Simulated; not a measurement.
# Cs2Pd3Se4: a trial structure relaxed, part 2 of 2

Where does Cs2Pd3Se4 go from the start given, structure listed in a database for this formula (Fmmm, No. 69)?

DFT PBE, scalar-relativistic, plane waves, PAW.

### Step 4. Changing settings: mp_grid.grid [3, 3, 3]

The input, input.yaml:

```yaml
crystal:
  lattice:
    - [0.0, 5.6343035814, 7.4657166273]
    - [3.3211957636, 0.0, 7.4657166273]
    - [3.3211957636, 5.6343035814, 0.0]
  atoms:
    - { symbol: Cs, position: [0.6519013942, 0.6519013942, 0.3480986058] }
    - { symbol: Cs, position: [0.3480986058, 0.3480986058, 0.6519013942] }
    - { symbol: Pd, position: [0.0, 0.0, 0.0] }
    - { symbol: Pd, position: [0.5, 0.5, 0.0] }
    - { symbol: Pd, position: [0.0, 0.0, 0.5] }
    - { symbol: Se, position: [0.7242544453, 0.0600322879, 0.9399677121] }
    - { symbol: Se, position: [0.2757455547, 0.9399677121, 0.0600322879] }
    - { symbol: Se, position: [0.9399677121, 0.2757455547, 0.7242544453] }
    - { symbol: Se, position: [0.0600322879, 0.7242544453, 0.2757455547] }
basis:
  ecutwfc: 420
kpoints:
  mp_grid: { grid: [3, 3, 3] }
hamiltonian:
  xc: pbe
scf:
  occupations: { method: gaussian, width: 0.02 }
output:
  forces: true
  eigenvalues: true
  stress: true
```

Launch:

```bash
$ dft run input.yaml --threads 1 --pin off --max-ram 2560MiB --backend cpu --events-out ev --progress --plain --runs-dir out
```

What it wrote:

```text
Warning: RAYON_NUM_THREADS=1 ignored (pool sized by the plan → 1); use --threads N
Engine: dft, aarch64-unknown-linux-gnu
Pseudopotentials: kind: paw
Pseudopotential: Cs, paw, valence charge 9, recommended cutoff 420 eV (normal), Cs.paw
Pseudopotential: Pd, paw, valence charge 18, recommended cutoff 420 eV (normal), Pd.paw
Pseudopotential: Se, paw, valence charge 16, recommended cutoff 420 eV (normal), Se.paw
Functional definition: PBE
  parameter kappa = 0.804
  parameter beta = 0.06672455060314922
  exchange = pbe_x(kappa = kappa, mu = beta*pi^2/3)
  correlation = pbe_c(beta = beta)
Crystal: 9 atoms, lattice volume = 279.406 Å³
Basis set: ecut = 420 eV, 5429 PW (Γ), exchange–correlation on 128×120×90 points (8 copies of the dense FFT grid, shifted against one another)
Bands: 82, of which v1, the nominal top of the filled ones, is band 68 counted from 1 (67 counted from 0)
Symmetry: 8 space group operations
Space group: Fmmm (ITA 69), of the structure as read, at distance tolerance 6.5e-5 Å
k-points: 8 of 27
Non-local potential: Cs, projectors of the file, l = 0: 3, l = 1: 2, l = 2: 2, l = 3: 2
Non-local potential: Pd, projectors of the file, l = 0: 2, l = 1: 2, l = 2: 2, l = 3: 1
Non-local potential: Se, projectors of the file, l = 0: 2, l = 1: 2, l = 2: 3, l = 3: 1
PAW form: soft (Blöchl's): semilocal exchange-correlation on the pseudo side does not see the compensation charge
PAW one-centre angular grid: Cs, 194 points (default); XC on 64 Gauss nodes
PAW one-centre angular grid: Pd, 590 points (default); XC on 64 Gauss nodes
PAW one-centre angular grid: Se, 590 points (default); XC on 64 Gauss nodes
Initial density: superposition of atomic densities (neutral atoms: chi_scale 0, normalization atom), corrected by the library's trained network
Initial wavefunctions: pseudopotential atomic-orbital guess
Functional: x = pbe(κ = 0.804, μ = 0.2195149727645171), c = pbe(β = 0.06672455060314922)
SCF iter   1: F=—  HF=-54143.225868 eV  |F-HF|=—  |Δ(HF+E_count)|=         —  Δρ=2.71e-3  dr2=2.17e-2  ethr=1.77e-3  ⟨swp⟩=6.0  Hψ=2469  notcnv=0  defer=10
preconditioner: auto → Resta (q_TF=auto, 2.420 Å⁻¹)  ε∞=5.3  [insulator: Δε(μ)=1.106 eV  Ē_g=8.804 eV  σ=0.020 eV  W_gap=1.00  n_scr=78 (ndim 8)  ℏωp=18.3 eV  f_vac=0.160  D(μ)=0.00/eV (n_scr^D=0)  ε∞_Penn≈5.3]
SCF iter   2: F=—  HF=-54143.225222 eV  |F-HF|=—  |Δ(HF+E_count)|=   6.46e-4  Δρ=1.39e-3  dr2=4.25e-3  ethr=1.59e-5  ⟨swp⟩=2.1  Hψ=1028  notcnv=0  defer=66
SCF iter   3: F=—  HF=-54143.224897 eV  |F-HF|=—  |Δ(HF+E_count)|=   3.25e-4  Δρ=6.57e-4  dr2=1.55e-3  ethr=3.12e-6  ⟨swp⟩=2.0  Hψ=1042  notcnv=0  defer=42
automatic band count: iteration 3 solves 79 bands in place of 82: the levels show a gap, and the empty bands left out lie too high to hold charge; the band table lists the bands solved (type scf.n_extra_bands for more)
SCF iter   4: F=—  HF=-54143.224808 eV  |F-HF|=—  |Δ(HF+E_count)|=   8.88e-5  Δρ=1.54e-4  dr2=1.15e-4  ethr=1.14e-6  ⟨swp⟩=2.0  Hψ=864  notcnv=0  defer=42
SCF iter   5: F=—  HF=-54143.224818 eV  |F-HF|=—  |Δ(HF+E_count)|=   9.89e-6  Δρ=1.49e-4  dr2=9.46e-5  ethr=8.47e-8  ⟨swp⟩=2.0  Hψ=1078  notcnv=0  defer=42
SCF iter   6: F=—  HF=-54143.224714 eV  |F-HF|=—  |Δ(HF+E_count)|=   1.04e-4  Δρ=4.64e-5  dr2=1.08e-5  ethr=6.96e-8  ⟨swp⟩=2.0  Hψ=1078  notcnv=0  defer=42
SCF iter   7: F=—  HF=-54143.224716 eV  |F-HF|=—  |Δ(HF+E_count)|=   2.41e-6  Δρ=1.45e-5  dr2=1.15e-6  ethr=7.91e-9  ⟨swp⟩=2.0  Hψ=771  notcnv=0  defer=42
SCF iter   8: F=-54143.224718 eV  HF=-54143.224718 eV  |F-HF|=1.67e-7  |Δ(HF+E_count)|=   1.60e-6  Δρ=4.13e-6  dr2=8.16e-8  ethr=7.35e-11  ⟨swp⟩=8.4  Hψ=2860  notcnv=0
SCF 1 converged in 8 iterations: F = -54143.224718 eV  dr2 = 8.16e-8
SCF converged after 8 iterations
Free energy (F): -54143.224718 eV
Harris-Foulkes:  -54143.224718 eV  (|F-HF|=1.67e-7)
Internal energy: -54143.224718 eV  (E = F + TS)
E sigma→0 (E₀):  -54143.224718 eV
Fermi energy:    7.819375 eV
--- Per-component energies (eV) ---
  E_band       = -2699.105687
  E_kinetic    = 2300.716239
  E_local      = -26504.924942  (includes V_loc(G=0)·N_el)
  E_nonlocal   = -1668.212960
  E_hartree    = 12306.656972
  E_xc         = -1271.615132
  E_vxc        = -1280.599027  (∫ρ·V_xc dr)
  E_paw        = -29032.641971  (= ΣΔE_a)
  E_vpaw       = -159.415753  (= ΣTr[D̂ρ^β])
  E_aug_tail   = -0.001765  (compensation charges beyond the density's cutoff)
  E_ewald      = -10273.201159
  E_smearing   = -0.000000  (= −TS)
  E_closure    = -0.000000  (closes the sum)
  Σ components = -54143.224718   (vs F -54143.224718, Δ=0.00e0)
--- Forces (eV/Å), atoms counted from 1 ---
  atom   1  Cs     0.00000000     0.00000000    -0.00195953
  atom   2  Cs     0.00000000     0.00000000     0.00195953
  atom   3  Pd     0.00000000     0.00000000     0.00000000
  atom   4  Pd     0.00000000     0.00000000     0.00000000
  atom   5  Pd     0.00000000     0.00000000     0.00000000
  atom   6  Se     0.00000000    -0.00026171    -0.00081218
  atom   7  Se     0.00000000     0.00026171     0.00081218
  atom   8  Se     0.00000000    -0.00026171     0.00081218
  atom   9  Se     0.00000000     0.00026171    -0.00081218
  max |Σ_I F_I| component: 0.00e0 eV/Å
--- Stress (GPa, compression-positive) ---
        0.006162       0.000000       0.000000
        0.000000       0.010155       0.000000
        0.000000       0.000000       0.001917
  P = ⅓ Tr σ = 0.0061 GPa (0.061 kbar)
--- Band table (eV; the first three rows and the last of 8) ---
  k-point 0: bands = ["-76.5962", "-76.5949", "-76.5739", "-42.5632", "-42.5425", "-42.5414", "-42.5358", "-42.5204", "-42.5144", "-41.9329", "-41.9286", "-41.9099", "-39.9965", "-39.9960", "-39.9933", "-39.9929", "-39.9922", "-39.9921", "-39.9915", "-39.9914", "-39.9904", "-39.9901", "-39.9887", "-39.9886", "-39.9886", "-39.9883", "-39.9882", "-39.9881", "-39.9879", "-39.9875", "-39.9871", "-39.9870", "-14.3299", "-14.2855", "-5.9973", "-5.0908", "-4.9699", "-4.9340", "-1.4122", "-1.3203", "-1.1874", "-1.1116", "-1.0973", "-0.9926", "1.9625", "2.6567", "2.6645", "3.0961", "3.1296", "3.9176", "4.4405", "4.6421", "4.6606", "4.6803", "4.7105", "5.1721", "5.2808", "5.3074", "5.5395", "5.5912", "5.6026", "5.6412", "5.6940", "5.9427", "6.3548", "6.4997", "6.9974", "7.0190", "8.9788", "8.9940", "9.6603", "9.8977", "10.7730", "11.1368", "11.8092", "11.9825", "11.9922", "12.5311", "12.9218"]
  k-point 1: bands = ["-76.5959", "-76.5953", "-76.5740", "-42.5560", "-42.5422", "-42.5417", "-42.5413", "-42.5205", "-42.5159", "-41.9314", "-41.9290", "-41.9112", "-39.9955", "-39.9953", "-39.9938", "-39.9937", "-39.9927", "-39.9918", "-39.9916", "-39.9909", "-39.9904", "-39.9901", "-39.9890", "-39.9886", "-39.9885", "-39.9883", "-39.9882", "-39.9882", "-39.9881", "-39.9877", "-39.9872", "-39.9870", "-14.3191", "-14.2949", "-5.8430", "-5.3075", "-4.9734", "-4.9519", "-1.3898", "-1.2834", "-1.1798", "-1.1147", "-1.0722", "-1.0158", "2.3163", "2.8836", "3.1096", "3.1648", "3.1946", "3.4450", "3.5612", "4.2003", "4.4039", "4.4937", "4.7995", "5.1482", "5.1658", "5.5008", "5.5251", "5.6939", "5.8910", "5.9174", "5.9535", "6.0635", "6.5879", "6.7191", "7.0007", "7.0399", "8.5292", "8.7966", "9.0736", "10.5122", "11.0314", "11.2602", "11.5952", "12.0900", "12.3886", "12.6048", "12.8487"]
  k-point 2: bands = ["-76.5959", "-76.5953", "-76.5740", "-42.5511", "-42.5440", "-42.5422", "-42.5417", "-42.5205", "-42.5181", "-41.9318", "-41.9274", "-41.9124", "-39.9956", "-39.9953", "-39.9934", "-39.9933", "-39.9927", "-39.9918", "-39.9916", "-39.9906", "-39.9903", "-39.9902", "-39.9893", "-39.9890", "-39.9884", "-39.9883", "-39.9882", "-39.9882", "-39.9881", "-39.9878", "-39.9872", "-39.9870", "-14.3087", "-14.3045", "-5.6052", "-5.5721", "-4.9852", "-4.9616", "-1.3727", "-1.2298", "-1.1598", "-1.1234", "-1.0996", "-1.0135", "2.7659", "2.8863", "2.9054", "3.2611", "3.2858", "3.3001", "3.8202", "3.8853", "3.8853", "4.0788", "5.1254", "5.1996", "5.2344", "5.2533", "5.3672", "5.8954", "5.9756", "6.0660", "6.0909", "6.3937", "6.5807", "6.8292", "6.9802", "7.2696", "8.5642", "8.7889", "8.8395", "10.1465", "10.9081", "11.1830", "11.4242", "11.8588", "12.0440", "12.1250", "12.5376"]
  k-point 7: bands = ["-76.5959", "-76.5953", "-76.5740", "-42.5560", "-42.5422", "-42.5417", "-42.5413", "-42.5205", "-42.5159", "-41.9314", "-41.9290", "-41.9112", "-39.9955", "-39.9953", "-39.9938", "-39.9937", "-39.9927", "-39.9918", "-39.9916", "-39.9909", "-39.9904", "-39.9901", "-39.9890", "-39.9886", "-39.9885", "-39.9883", "-39.9882", "-39.9882", "-39.9880", "-39.9877", "-39.9872", "-39.9870", "-14.3094", "-14.3046", "-5.8360", "-5.3169", "-4.9763", "-4.9508", "-1.3566", "-1.2507", "-1.1664", "-1.1413", "-1.1403", "-0.9961", "2.3846", "2.8847", "3.0641", "3.1470", "3.1972", "3.4865", "3.5156", "4.2054", "4.4067", "4.4897", "4.8160", "5.1488", "5.1647", "5.4938", "5.5045", "5.6909", "5.8880", "5.9157", "5.9291", "6.1755", "6.4136", "6.7096", "6.9950", "7.0107", "8.3694", "8.8080", "9.3999", "10.4942", "10.8996", "11.5529", "11.7930", "12.2314", "12.5657", "12.7254", "12.9081"]
```

Run time: 12 s. Hardware: 1 thread of Arm Neoverse V2, shared host; peak memory 0.62 GiB.

| run | ending | energy change | pressure (GPa) | gap (eV) | force (eV/Å) | cycles | time |
| --- | --- | --- | --- | --- | --- | --- | --- |
| step 3 | converged | 0 | 0.0 | 1.09 | 0.00 | - | 7.8 min |
| variant | converged | +0.5 meV/atom | 0.0 | 1.10 | 0.00 | 8 | 12 s |

Changing the k-point mesh moves the energy by +0.5 meV/atom. Sampling errors of the energy have no fixed sign.

### Step 5. Results

The summary covers parts 1 to 2. Changes of volume or cell count from the first structure of part 1.

Formation energies count from the elements, computed with the same settings in runs not shown here.

```
                          quantity                                                                        value
               cell (conventional)  a = 6.642 Å, b = 11.269 Å, c = 14.931 Å, α = 90.00°, β = 90.00°, γ = 90.00°
                       space group                                                                Fmmm (No. 69)
                            volume                                                                31.05 Å³/atom
                   gap on the mesh                                                                      1.09 eV
formation energy from the elements                                                               -0.759 eV/atom
```

In words: The space group stayed Fmmm, and from the first guess the volume went from 29.63 to 31.05 Å³/atom. With -0.76 eV/atom it lies under the elements, which doesn't yet make it stable against other compounds of them.

The gaps are Kohn-Sham values of a semilocal functional, not quasiparticle or optical gaps. Such gaps usually fall short of the measured ones.
